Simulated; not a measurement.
# PbS: response to strain

Aim: deform PbS (equal xx and yy strain of +2 %) and compute stress, forces and field gradients with LAPW, PAW and all-electron datasets made for the crystal.

Program: an electronic-structure code. Level of theory: DFT LDA, scalar-relativistic. These are calculated values, not measurements.

## 1. The structure to begin with

It takes space group Fm-3m (No. 225, cubic). Conventional cell: a = 5.930 Å, b = 5.930 Å, c = 5.930 Å, α = 90.00°, β = 90.00°, γ = 90.00°. Pb (site symmetry m-3m) is surrounded by 6 S at 2.96 to 2.97 Å. S (site symmetry m-3m) is surrounded by 6 Pb at 2.96 to 2.97 Å.

Structure file:

```
CELL_PARAMETERS angstrom
0.00000 2.96500 2.96500
2.96500 0.00000 2.96500
2.96500 2.96500 0.00000
ATOMIC_POSITIONS crystal
Pb 0.00000 0.00000 0.00000
S 0.50000 0.50000 0.50000
```

Atoms are numbered in the order of the input: Pb1, S2.

## 2. The deformed structure

Space group Fm-3m before, I4/mmm after.

## 3. All-electron LAPW

Contents of input.yaml:

```yaml
crystal:
  lattice:
    - [0.0, 3.0243, 2.965]
    - [3.0243, 0.0, 2.965]
    - [3.0243, 3.0243, 0.0]
  atoms:
    - { symbol: Pb, position: [0.0, 0.0, 0.0] }
    - { symbol: S, position: [0.5, 0.5, 0.5] }
kpoints:
  mp_grid: { grid: [8, 8, 8] }
  band_path:
    path:
      - [0.0, 0.0, 0.0]
      - [0.0, 0.5, 0.5]
      - [0.25, 0.75, 0.5]
      - [0.0, 0.5, 0.0]
      - [0.0, 0.0, 0.0]
      - [0.5, 0.5, 0.0]
      - [0.38005, 0.61995, 0.0]
      - [-0.38005, 0.38005, 0.0]
      - [0.0, 0.0, 0.0]
    npoints: 5
scf:
  occupations: { method: fermi_dirac, width: 0.01 }
hamiltonian:
  xc: lda
  pseudopotentials: { kind: all_electron, lapw: { basis_error: 0.0005 } }
output:
  forces: true
  stress: true
  eigenvalues: true
```

Run with:

```
> dft run input.yaml --threads 1 --pin off --max-ram 3072MiB --backend cpu --events-out ev --progress --plain --runs-dir out
```

What it wrote (excerpt; [...] marks lines left out):

```text
LAPW: plane waves up to 7.106 Å⁻¹, error target 5.0e-4 eV per atom; small_component_spin mean_spin; S in spheres of 1.310 Å, 14 of its electrons in bands, Dirac shells []; Pb in spheres of 1.655 Å, 36 of its electrons in bands, Dirac shells []
[...]
Pseudopotentials: kind: all_electron
Pseudopotential: Pb, LAPW, valence charge 36, Koelling and Harmon's equation, gaussian nucleus
Pseudopotential: S, LAPW, valence charge 14, Koelling and Harmon's equation, gaussian nucleus
Functional definition: SPW92
[...]
Crystal: 2 atoms, lattice volume = 54.238 Å³
Basis set: ecut = 192.39238230290212 eV, 331 PW (Γ), exchange–correlation at level 2
Bands: 30, of which v1, the nominal top of the filled ones, is band 25 counted from 1 (24 counted from 0)
Symmetry: 16 space group operations
Space group: I4/mmm (ITA 139), of the structure as read, at distance tolerance 3.8e-5 Å
k-points: 59 of 512
[...]
SCF iter   1: F=—  HF=-578594.473642 eV  |F-HF|=—  |Δ(HF+E_count)|=         —  Δρ=3.23e-2  dr2=1.34e0  ethr=2.68e-3  ⟨swp⟩=2.0  Hψ=11017  notcnv=0
[...]
SCF iter   7: F=-578593.985578 eV  HF=-578593.985578 eV  |F-HF|=1.68e-8  |Δ(HF+E_count)|=   1.28e-6  Δρ=8.51e-6  dr2=6.79e-8  ethr=1.19e-8  ⟨swp⟩=2.0  Hψ=5251  notcnv=0
[...]
NSCF: frozen V_eff on 41 k-points
SCF converged after 7 iterations
Free energy (F): -578593.985578 eV
[...]
E sigma→0 (E₀):  -578593.985578 eV
Fermi energy:    10.596577 eV
[...]
--- Forces (eV/Å), atoms counted from 1 ---
  atom   1  Pb    -0.00000000     0.00000000    -0.00000000
  atom   2  S      0.00000000     0.00000000    -0.00000000
[...]
--- Stress (GPa, compression-positive) ---
       -5.095698       0.000000       0.000000
        0.000000      -5.095698       0.000000
        0.000000       0.000000      -3.087155
  P = ⅓ Tr σ = -4.4262 GPa (-44.262 kbar)
--- Band table (eV; the first three rows and the last of 59) ---
[...]
```

Run time: 13 s. Hardware: 1 thread of Intel Xeon 6975P-C (Granite Rapids), shared host; peak memory 0.4 GiB.

Read from it: pressure -4.43 GPa; gap 0.35 eV, direct at N.

## 4. PAW with frozen cores

Contents of input.yaml:

```yaml
crystal:
  lattice:
    - [0.0, 3.0243, 2.965]
    - [3.0243, 0.0, 2.965]
    - [3.0243, 3.0243, 0.0]
  atoms:
    - { symbol: Pb, position: [0.0, 0.0, 0.0] }
    - { symbol: S, position: [0.5, 0.5, 0.5] }
kpoints:
  mp_grid: { grid: [8, 8, 8] }
scf:
  occupations: { method: fermi_dirac, width: 0.01 }
hamiltonian:
  xc: lda
  pseudopotentials: { kind: paw }
output:
  forces: true
  stress: true
  eigenvalues: true
  efg: { contact_densities: true }
  write_density: true
  write_potential: true
  elf: true
  volumetric_format: npy
```

Run with:

```
> dft run input.yaml --threads 1 --pin off --max-ram 3072MiB --backend cpu --events-out ev --progress --plain --runs-dir out
```

What it wrote (excerpt; [...] marks lines left out):

```text
Pb: output.efg is read without spin–orbit coupling, which moves field gradients at and beside such atoms by some per cent and up to a factor of two; PAW files take it under magnetization.noncollinear and magnetization.spin_orbit
[...]
Pseudopotentials: kind: paw
Pseudopotential: Pb, paw, valence charge 14, recommended cutoff 420 eV (normal)
Pseudopotential: S, paw, valence charge 6, recommended cutoff 420 eV (normal)
[... 1 set-up line as earlier in the session ...]
[...]
Crystal: 2 atoms, lattice volume = 54.238 Å³
Basis set: ecut = 420 eV, 1049 PW (Γ)
Bands: 14, of which v1, the nominal top of the filled ones, is band 10 counted from 1 (9 counted from 0)
[... 2 set-up lines as earlier in the session ...]
k-points: 59 of 512
[...]
--- Forces (eV/Å), atoms counted from 1 ---
  atom   1  Pb     0.00000000     0.00000000     0.00000000
  atom   2  S      0.00000000     0.00000000    -0.00000000
[...]
--- Stress (GPa, compression-positive) ---
       -5.107478       0.000000       0.000000
        0.000000      -5.107478       0.000000
        0.000000       0.000000      -3.099800
  P = ⅓ Tr σ = -4.4383 GPa (-44.383 kbar)
--- PAW observables at the nuclei: V_zz in 10²¹ V/m², potentials from the cell's mean, atoms counted from 1 ---
  atom   1  Pb V_zz =    -6.146467   η = 0.0000   by run symmetry: allowed
            electrostatic potential = -17477.307082 V   contact ρ = 16469334.741854 e/Å³
  atom   2  S  V_zz =    -0.229749   η = 0.0000   by run symmetry: allowed
            electrostatic potential = -1636.044357 V   contact ρ = 19607.272046 e/Å³
--- Band table (eV; the first three rows and the last of 59) ---
  k-point 0: bands = ["-9.1390", "-9.1348", "-9.1348", "-9.1326", "-9.1217", "-5.7055", "1.3369", "5.4584", "5.6227", "5.6227", "12.3443", "12.3443", "12.7833", "14.2198"]
[...]
```

It took 4.9 s on 1 thread of Intel Xeon 6975P-C (Granite Rapids), shared host; peak memory 0.45 GiB.

In short: pressure -4.44 GPa; gap on the k mesh 0.35 eV; Vzz Pb1 -6.15 (η = 0.00), S2 -0.23 (η = 0.00) (10²¹ V/m²).

The fields are shown in the conventional cell of this run's space group, carried over from its grid by interpolation.

Density in a lattice plane of the grid's cell (edges 4.28 and 5.93 Å, at 0.000 of the third edge), which holds Pb and S.

Ten even steps from ' ' (-0.03 e/Å³) to '@' (10.25 e/Å³):
```
##++--..                      ..--++
--::..                          ..::
....                              ..
                                    
                                    
                                    
                                    
....                              ..
    ..                          ..  
    ..                          ..  
    ..                          ..  
....                              ..
                                    
                                    
                                    
                                    
....                              ..
--::..                          ..::
##++--..                      ..--++
@@%%==::                      ::==%%
```
Columns run along the first of these edges and rows up along the second, over one cell in 18 and 20 even steps from the bottom left corner. Atoms in the plane (fractional): Pb at (0.00, 0.00), S at (0.00, 0.50).

ELF in the same plane.

Ten even steps from '0' (0.00) to '9' (0.85):
```
002443210001234420
234543100000134543
444432100000123444
333211000000011233
332211000000011223
776542100000124567
999875210001257899
999997410001479999
248998520002589984
016998520002589961
248998520002589984
999997410001479999
999875210001257899
776542100000124567
332211000000011223
333211000000011233
444432100000123444
234543100000134543
002443210001234420
001453210001235410
```
Columns run along the first of these edges and rows up along the second, over one cell in 18 and 20 even steps from the bottom left corner. Atoms in the plane (fractional): Pb at (0.00, 0.00), S at (0.00, 0.50).

Both are smooth fields of the valence electrons: close to the nuclei they are not physical.

Maxima of ELF outside the ion cores: 0.86 in the shell around S, 0.8 Å from S.

## 5. Datasets made for this crystal

Changes to input.yaml since step 4:

```diff
@@ -14,3 +14,3 @@
   xc: lda
-  pseudopotentials: { kind: paw }
+  pseudopotentials: { kind: all_electron, datasets: crystal }
 output:
@@ -20,5 +20 @@
   efg: { contact_densities: true }
-  write_density: true
-  write_potential: true
-  elf: true
-  volumetric_format: npy
```

Run with:

```
> dft run input.yaml --threads 1 --pin off --max-ram 3072MiB --backend cpu --events-out ev --progress --plain --runs-dir out
```

What it wrote (excerpt; [...] marks lines left out):

```text
[...]
Pb: output.efg is read without spin–orbit coupling, which moves field gradients at and beside such atoms by some per cent and up to a factor of two; PAW files take it under magnetization.noncollinear and magnetization.spin_orbit
[...]
[... 1 set-up line as earlier in the session ...]
Pseudopotential: Pb, paw, valence charge 14, recommended cutoff 260 eV (normal), Koelling and Harmon's equation, gaussian nucleus
Pseudopotential: S, paw, valence charge 6, recommended cutoff 260 eV (normal), Koelling and Harmon's equation, gaussian nucleus
[... 1 set-up line as earlier in the session ...]
[...]
Crystal: 2 atoms, lattice volume = 54.238 Å³
Basis set: ecut = 260 eV, 531 PW (Γ)
Bands: 14, of which v1, the nominal top of the filled ones, is band 10 counted from 1 (9 counted from 0)
[... 2 set-up lines as earlier in the session ...]
[...]
--- Forces (eV/Å), atoms counted from 1 ---
  atom   1  Pb    -0.00000000     0.00000000    -0.00000000
  atom   2  S      0.00000000     0.00000000    -0.00000000
[...]
--- Stress (GPa, compression-positive) ---
       -5.096167       0.000000       0.000000
        0.000000      -5.096167       0.000000
        0.000000       0.000000      -3.087672
  P = ⅓ Tr σ = -4.4267 GPa (-44.267 kbar)
--- PAW observables at the nuclei: V_zz in 10²¹ V/m², potentials from the cell's mean, atoms counted from 1 ---
  atom   1  Pb V_zz =    -6.272170   η = 0.0000   by run symmetry: allowed
            electrostatic potential = -17470.511337 V   contact ρ = 16457549.427785 e/Å³
  atom   2  S  V_zz =    -0.227882   η = 0.0000   by run symmetry: allowed
            electrostatic potential = -1632.816947 V   contact ρ = 19625.048067 e/Å³
--- Band table (eV; the first three rows and the last of 59) ---
  k-point 0: bands = ["-6.2050", "-6.2020", "-6.2020", "-6.1991", "-6.1900", "-2.7701", "4.2746", "8.3927", "8.5572", "8.5572", "15.2786", "15.2786"]
[...]
```

Run time: 7 s. Hardware: 1 thread of Intel Xeon 6975P-C (Granite Rapids), shared host; peak memory 0.48 GiB.

This run gives: pressure -4.43 GPa; gap on the k mesh 0.35 eV; Vzz Pb1 -6.27 (η = 0.00), S2 -0.23 (η = 0.00) (10²¹ V/m²).

## 6. Side by side

Stress (GPa, compression positive):

| method | xx | yy | zz | yz | xz | xy |
| --- | --- | --- | --- | --- | --- | --- |
| LAPW | -5.10 | -5.10 | -3.09 | 0.00 | 0.00 | 0.00 |
| PAW | -5.11 | -5.11 | -3.10 | 0.00 | 0.00 | 0.00 |
| crystal datasets | -5.10 | -5.10 | -3.09 | 0.00 | 0.00 | 0.00 |

| method | pressure (GPa) | gap on the k mesh (eV) | Vzz Pb1 (10²¹ V/m²) | Vzz S2 (10²¹ V/m²) | SCF cycles, all passes |
| --- | --- | --- | --- | --- | --- |
| LAPW | -4.43 | 0.35 | – | – | 7 |
| PAW | -4.44 | 0.35 | -6.15 | -0.23 | 6 |
| crystal datasets | -4.43 | 0.35 | -6.27 | -0.23 | 8 |

## 7. Results

| quantity | value |
| --- | --- |
| pressure | LAPW -4.43, PAW -4.44, crystal datasets -4.43 GPa |
| largest shear or deviatoric stress (LAPW) | 1.34 GPa |

In words: The largest part of the stress beyond the pressure is 1.34 GPa in size, in the zz component; the atoms are carried along and not relaxed. No run of the undeformed cell stands beside it, so the pressure holds what the given cell had before the change. PAW: stress within 0.01 GPa of LAPW. Crystal datasets: stress within 0.01 GPa of LAPW. Spin-orbit coupling is left out, though the cell holds Pb; in elements this heavy it can shift bands and gaps by tenths of an eV.
